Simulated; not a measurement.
# SiAs+ (singlet): from Hartree-Fock to the top rungs at distance Si1–As2 = 1.858 Å, cc-pVDZ, part 2 of 2

Gaussian basis; cc-pVDZ, core rule «outside noble gas», up to 19 orbitals frozen. The steps go on from the part before.

### 11 CASSCF and NEVPT2, 2 electrons in 2 orbitals

The input, in.yaml:

```yaml
crystal:
  periodic: [false, false, false]
  atoms:
    - {symbol: Si, position_ang: [0.000000, 0.000000, 0.000000]}
    - {symbol: As, position_ang: [0.000000, 0.000000, 1.858000]}
basis:
  gaussian: {orbitals: cc-pVDZ}
total_charge: 1
correlation: {method: sc_nevpt2, electrons: outside_noble_gas, active_space: {window: {electrons: 2, orbitals: 2}}}
```

Started as:

```sh
dft run in.yaml --threads 1 --pin off --events-out ev --progress --plain --max-ram 2393MiB
```

Standard output (excerpt; [...] marks lines left out):

```text
Functional definition: HF
  name "HF"
  cite "Fock, Z. Phys. 61, 126 (1930) doi:10.1007/BF01340294"
  parent pbe
[...]
514 factors; integrals over basis functions are off by at most 1.1e-3 eV
[...]
mean field -68644.50507238 eV, -2522.6390324934 hartree, gradient 1.5e-6 eV, S^2 0.000000; 10 other end points of the search recorded, 0 dependent functions left out; unrestricted orbitals would lower it
reference -68644.46135712 eV, -2522.6374259870 hartree; 23, 23 occupied and 22, 22 virtual orbitals, 514 factors
state -68645.38509938 eV, -2522.6713728891 hartree
state -68645.38509938 eV, -2522.6713728891 hartree; corrected -68649.32447950 eV, -2522.8161424382 hartree
state -68645.31533175 eV, -2522.6688089758 hartree
state -68645.31533175 eV, -2522.6688089758 hartree; corrected -68649.06294661 eV, -2522.8065312819 hartree
state -68645.38509938 eV, -2522.6713728891 hartree; corrected -68649.32447950 eV, -2522.8161424382 hartree
Total energy: -68649.32447950 eV, -2522.8161424382 hartree
```

Wall time 4.6 s (1 thread of Arm Neoverse V2, shared host).

From the report: 4 determinants; active occupations 1.79, 0.21.

### 12 CASSCF and MRCISD+Q, 8 electrons in 8 orbitals

The input, in.yaml:

```yaml
crystal:
  periodic: [false, false, false]
  atoms:
    - {symbol: Si, position_ang: [0.000000, 0.000000, 0.000000]}
    - {symbol: As, position_ang: [0.000000, 0.000000, 1.858000]}
basis:
  gaussian: {orbitals: cc-pVDZ}
total_charge: 1
correlation: {method: fic_mrcisd_q, electrons: outside_noble_gas, active_space: {window: {electrons: 8, orbitals: 8}, shells: [{species: As, l: s, shell: 4}, {species: As, l: p, shell: 4}, {species: Si, l: s, shell: 3}, {species: Si, l: p, shell: 3}]}}
```

The command is unchanged.

Standard output (excerpt; [...] marks lines left out):

```text
Functional definition: HF
  name "HF"
  cite "Fock, Z. Phys. 61, 126 (1930) doi:10.1007/BF01340294"
  parent pbe
[...]
856 factors; integrals over basis functions are off by at most 1.2e-7 eV
[...]
mean field -68644.50515946 eV, -2522.6390356935 hartree, gradient 2.7e-6 eV, S^2 0.000000; 10 other end points of the search recorded, 0 dependent functions left out; unrestricted orbitals would lower it
reference -68644.50515946 eV, -2522.6390356935 hartree; 23, 23 occupied and 22, 22 virtual orbitals, 856 factors
state -68647.69853763 eV, -2522.7563901766 hartree
contracted CI cycle   1: correlation 0.00000000 eV, 0.0000000000 hartree, residual 1.06e1 eV
contracted CI cycle   2: correlation -2.42957661 eV, -0.0892852936 hartree, residual 2.21e0 eV
contracted CI cycle   3: correlation -2.52282877 eV, -0.0927122473 hartree, residual 4.44e-1 eV
contracted CI cycle   4: correlation -2.52660270 eV, -0.0928509365 hartree, residual 1.01e-1 eV
contracted CI cycle   5: correlation -2.52679807 eV, -0.0928581164 hartree, residual 2.49e-2 eV
contracted CI cycle   6: correlation -2.52681014 eV, -0.0928585599 hartree, residual 5.56e-3 eV
contracted CI cycle   7: correlation -2.52681072 eV, -0.0928585811 hartree, residual 1.37e-3 eV
contracted CI cycle   8: correlation -2.52681075 eV, -0.0928585824 hartree, residual 3.25e-4 eV
state -68647.69853763 eV, -2522.7563901766 hartree; corrected -68650.38050639 eV, -2522.8549507107 hartree
Total energy: -68650.38050639 eV, -2522.8549507107 hartree
Checks for a lower state left out: starts, orbital_swaps
```

It took 4.8 s on 1 thread of Arm Neoverse V2, shared host.

From the report: 1,284 determinants; active occupations 1.99, 1.91, 1.91, 1.83, 0.16, 0.09, 0.09, 0.01.

### 13 CASSCF and NEVPT2, 8 electrons in 8 orbitals

The input, in.yaml:

```yaml
crystal:
  periodic: [false, false, false]
  atoms:
    - {symbol: Si, position_ang: [0.000000, 0.000000, 0.000000]}
    - {symbol: As, position_ang: [0.000000, 0.000000, 1.858000]}
basis:
  gaussian: {orbitals: cc-pVDZ}
total_charge: 1
correlation: {method: sc_nevpt2, electrons: outside_noble_gas, active_space: {window: {electrons: 8, orbitals: 8}, shells: [{species: As, l: s, shell: 4}, {species: As, l: p, shell: 4}, {species: Si, l: s, shell: 3}, {species: Si, l: p, shell: 3}]}}
```

The command is unchanged.

Standard output (excerpt; [...] marks lines left out):

```text
Functional definition: HF
  name "HF"
  cite "Fock, Z. Phys. 61, 126 (1930) doi:10.1007/BF01340294"
  parent pbe
[...]
856 factors; integrals over basis functions are off by at most 1.2e-7 eV
[...]
mean field -68644.50515946 eV, -2522.6390356935 hartree, gradient 2.7e-6 eV, S^2 0.000000; 10 other end points of the search recorded, 0 dependent functions left out; unrestricted orbitals would lower it
reference -68644.50515946 eV, -2522.6390356935 hartree; 23, 23 occupied and 22, 22 virtual orbitals, 856 factors
state -68647.69853763 eV, -2522.7563901766 hartree
state -68647.69853763 eV, -2522.7563901766 hartree; corrected -68649.78163658 eV, -2522.8329426510 hartree
Total energy: -68649.78163658 eV, -2522.8329426510 hartree
Checks for a lower state left out: starts, orbital_swaps
```

It took 4.2 s on 1 thread of Arm Neoverse V2, shared host.

From the report: 1,284 determinants; active occupations 1.99, 1.91, 1.91, 1.83, 0.16, 0.09, 0.09, 0.01.

### 14 How many determinants matter

Natural occupations of the CASSCF valence state about the gap (report; correlated orbitals 1 to 8): 1.988, 1.913, 1.913, 1.833, 0.165, 0.089, 0.089, 0.011. The count of effectively unpaired electrons, Σ n²(2 − n)², is 0.30; a single determinant of this spin has 0.

### 15 The ladder

The yardstick is RCCSDTQ, where the cluster series has nearly closed. Rows without a time come out of other runs: HF, MP2 and CCSD of CCSD(T), CCSDT of CCSDT(Q), CASSCF and MRCISD of the multireference runs. The times of RCCSD(T) include forces.

| method | energy from the lowest RHF (meV) | from RCCSDTQ (meV) | time |
| --- | --- | --- | --- |
| RHF | 0.0 | +5871.9 |  |
| UHF | -1351.5 | +4520.4 | 3.1 s |
| RMP2 | -4979.5 | +892.4 |  |
| CISD | -4801.1 | +1070.8 | 1.3 s |
| RCCSD | -5432.7 | +439.2 |  |
| RCCSD(T) | -5809.3 | +62.6 | 7 s |
| BCCD(T) | -5807.3 | +64.6 | 6 s |
| RCCSDT | -5829.3 | +42.6 |  |
| RCCSDT(Q) | -5878.7 | -6.8 | 8 s |
| RCCSDTQ | -5871.9 | 0 | 25 s |
| CASSCF pair | -880.0 | +4991.9 |  |
| NEVPT2 pair | -4819.4 | +1052.5 | 4.6 s |
| MRCISD pair | -5118.6 | +753.3 |  |
| MRCISD+Q pair | -5694.8 | +177.1 | 4.9 s |
| CASSCF valence | -3193.5 | +2678.4 |  |
| NEVPT2 valence | -5276.6 | +595.3 | 4.2 s |
| MRCISD valence | -5720.3 | +151.6 |  |
| MRCISD+Q valence | -5875.4 | -3.5 | 4.8 s |

Among the levels timed on like hardware and quicker than the yardstick, those that no quicker one beats, quickest first: CISD (1.3 s, +1070.8 meV); NEVPT2 valence (4.2 s, +595.3 meV); MRCISD+Q valence (4.8 s, -3.5 meV).

Not comparable, so not listed: CCSD(T) on UHF; CCSDT(Q) on UHF (they don't share determinant, frozen orbitals or solution with the rows shown, or repeat one).

### 16 What came out

What follows sums up all 2 parts.

```
                         quantity                                value
     RCCSDTQ below the RHF energy                           -5.8719 eV
                RMP2 from RCCSDTQ                           +892.4 meV
               RCCSD from RCCSDTQ                           +439.2 meV
            RCCSD(T) from RCCSDTQ                            +62.6 meV
           RCCSDT(Q) from RCCSDTQ                             -6.8 meV
         NEVPT2 pair from RCCSDTQ                          +1052.5 meV
       MRCISD+Q pair from RCCSDTQ                           +177.1 meV
      NEVPT2 valence from RCCSDTQ                           +595.3 meV
levels within 1 kcal/mol (43 meV)  RCCSDT, RCCSDT(Q), MRCISD+Q valence
                    T1 diagnostic                                0.029
   effectively unpaired electrons                                 0.30
```

RCCSD(T) misses by +62.6 meV, 1.1 % of the correlation energy. The occupations show some static correlation. Of the multireference levels listed MRCISD+Q valence comes nearest in total energy (-3.5 meV), which doesn't show that its space is the better one. Coupled cluster took another determinant than the lowest Hartree-Fock one. These misses are within one basis, not against nature.

For cost: MRCISD+Q valence gets within 3.5 meV in 4.8 s, where RCCSDTQ took 25 s; the quickest level in the cost chart, CISD, takes 1.3 s and misses by 1070.8 meV.
